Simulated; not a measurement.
# Molecular dynamics of TcAgO4

Input:

```yaml
accuracy: low
crystal:
  lattice:
    - [5.459678, 0.0, 0.0]
    - [0.0, 5.459678, 0.0]
    - [0.0, 0.0, 11.886059]
  atoms:
    - { symbol: Tc, position: [-0.05141789, 0.00303553, 0.49841043] }
    - { symbol: Tc, position: [0.46868688, 0.03510104, 0.3085297] }
    - { symbol: Ag, position: [0.06905107, 0.01235304, -0.06148743] }
    - { symbol: Ag, position: [-0.00466833, 0.47178045, 0.29384846] }
    - { symbol: O, position: [0.17884064, 0.2034166, 0.4616368] }
    - { symbol: O, position: [0.6593884, 0.8017151, 0.2167153] }
    - { symbol: O, position: [0.16846062, 0.09774368, 0.25164581] }
    - { symbol: O, position: [0.45630339, 0.23119281, 0.92287357] }
    - { symbol: O, position: [0.61822768, 0.3238253, 0.21921208] }
    - { symbol: O, position: [0.0994389, 0.9125294, 0.63925638] }
    - { symbol: O, position: [0.28998117, 0.81975592, 0.05483466] }
    - { symbol: O, position: [0.63997414, 0.93609737, 0.44225567] }
    - { symbol: Tc, position: [0.47029995, 0.53703434, 0.01379897] }
    - { symbol: Tc, position: [-0.03729758, 0.55492816, 0.73521139] }
    - { symbol: Ag, position: [0.50658703, 0.58457991, 0.46223869] }
    - { symbol: Ag, position: [0.52159982, 0.10536099, 0.74544093] }
    - { symbol: O, position: [0.56364458, 0.82706903, 0.94332217] }
    - { symbol: O, position: [0.00887354, 0.56386464, 0.57772905] }
    - { symbol: O, position: [0.67916981, 0.6488792, 0.75090398] }
    - { symbol: O, position: [1.09637574, 0.77447636, 0.42420659] }
    - { symbol: O, position: [0.22429462, 0.67781252, 0.80742819] }
    - { symbol: O, position: [0.74063582, 0.46110542, 0.08143876] }
    - { symbol: O, position: [0.75873332, 0.32166203, 0.46073684] }
    - { symbol: O, position: [0.92374773, 0.25246837, 0.77964428] }
basis:
  ecutwfc: 600.0
kpoints:
  mp_grid: { grid: [2, 2, 1] }
hamiltonian:
  xc: pbe
scf:
  occupations: { method: fermi_dirac, width: 0.36 }
  lower_state_search: "off"
md:
  timestep: 0.75
  n_steps: 209
  ensemble: nvt_langevin
  temperature: 3360.0
  initial_velocities: maxwell_boltzmann
  seed: 879871
  friction: 0.02
  temperature_schedule:
    - { n_steps: 157, end_temperature: 300.0 }
    - { n_steps: 52, end_temperature: 300.0 }
```

Launched with:

```bash
$ dft run input.yaml --threads 2 --pin off --max-ram 5120MiB --backend cpu --events-out ev --progress --plain --runs-dir out
```

It goes on from the last frame of an earlier run, with new velocities.

Output, in part (step lines):

```
md step     0: t =     0.00 fs  T =  3220.0 K (target 3360.0 K)  F+E_penalty+E_count = -61005.48298505 eV  E_kin = 9.989213 eV  (14 SCF iters)
md step     1: t =     0.75 fs  T =  3234.3 K (target 3350.3 K)  F+E_penalty+E_count = -61005.24051869 eV  E_kin = 10.033543 eV  (9 SCF iters)
md step     2: t =     1.50 fs  T =  2963.5 K (target 3330.8 K)  F+E_penalty+E_count = -61004.97282315 eV  E_kin = 9.193448 eV  (9 SCF iters)
md step     3: t =     2.25 fs  T =  2825.9 K (target 3311.3 K)  F+E_penalty+E_count = -61004.70671301 eV  E_kin = 8.766725 eV  (9 SCF iters)
md step     4: t =     3.00 fs  T =  2735.8 K (target 3291.8 K)  F+E_penalty+E_count = -61004.48887513 eV  E_kin = 8.487199 eV  (9 SCF iters)
md step     5: t =     3.75 fs  T =  2796.2 K (target 3272.3 K)  F+E_penalty+E_count = -61004.32133196 eV  E_kin = 8.674337 eV  (7 SCF iters)
md step     6: t =     4.50 fs  T =  2987.1 K (target 3252.8 K)  F+E_penalty+E_count = -61004.19025290 eV  E_kin = 9.266585 eV  (6 SCF iters)
md step     7: t =     5.25 fs  T =  2779.0 K (target 3233.3 K)  F+E_penalty+E_count = -61004.09621632 eV  E_kin = 8.621196 eV  (6 SCF iters)
[... lines left out ...]
md step   209: t =   156.75 fs  T =   926.6 K (target 300.0 K)  F+E_penalty+E_count = -61015.79528652 eV  E_kin = 2.874451 eV  (8 SCF iters)
```

The steps, from the saved trajectory:

```
time (fs)  T (K)  potential energy less start (eV)
        0   3220                             0.000
     5.25   2779                             1.387
     10.5   3528                             0.020
    15.75   3961                            -2.460
       21   3793                            -3.145
    26.25   3921                            -2.802
     31.5   3301                            -2.463
    36.75   3618                            -3.574
       42   2883                            -3.059
    47.25   2857                            -3.372
     52.5   2692                            -3.285
    57.75   2618                            -3.772
       63   2834                            -5.347
    68.25   2886                            -5.702
     73.5   2552                            -5.461
    78.75   2550                            -5.795
       84   2642                            -6.139
    89.25   2348                            -6.774
     94.5   2048                            -6.968
    99.75   1688                            -6.166
      105   1674                            -6.608
   110.25   1677                            -7.558
    115.5   1466                            -7.610
   120.75   1352                            -7.803
      126   1356                            -8.343
   131.25   1333                            -9.074
    136.5   1259                            -9.793
   141.75   1066                            -9.888
      147   1013                            -9.989
   152.25   1119                           -10.341
```

All steps were run. The schedule's set-point averaged 556 K over the second half and the system 1593 K, so it lags behind the ramp. A run of 0.16 ps of so small a system gives no equilibrium averages. Limits of this set-up: coarse k mesh, low accuracy level.

Mean squared displacements from the first frame to the last, about the centre of mass: Tc 0.12 Å², Ag 0.44 Å², O 0.85 Å².

Last frame:

```xyz
24
Lattice="5.4597 0.0000 0.0000 0.0000 5.4597 0.0000 0.0000 0.0000 11.8861" Properties=species:S:1:pos:R:3
Tc -0.057 0.098 5.876
Tc 2.260 -0.059 3.731
Ag 0.125 -0.347 0.142
Ag 0.585 2.803 3.142
O 1.585 0.707 5.412
O 3.239 4.092 3.278
O 0.951 0.271 2.619
O 2.575 1.248 10.862
O 3.301 1.254 3.645
O -0.107 5.251 7.546
O 1.067 2.842 0.930
O 3.829 4.609 5.525
Tc 2.723 2.317 0.403
Tc -0.308 2.885 8.891
Ag 2.550 2.846 5.781
Ag 2.823 0.538 8.544
O 3.553 3.854 12.106
O 0.995 2.257 8.059
O 3.679 3.534 7.990
O 6.224 4.229 4.600
O 0.339 4.186 9.918
O 3.958 1.539 1.445
O 4.809 1.744 5.694
O 4.713 1.665 10.071
```

Run time: 27 min on 2 threads of Arm Neoverse V2, on a shared host, peak memory 1.4 GiB.
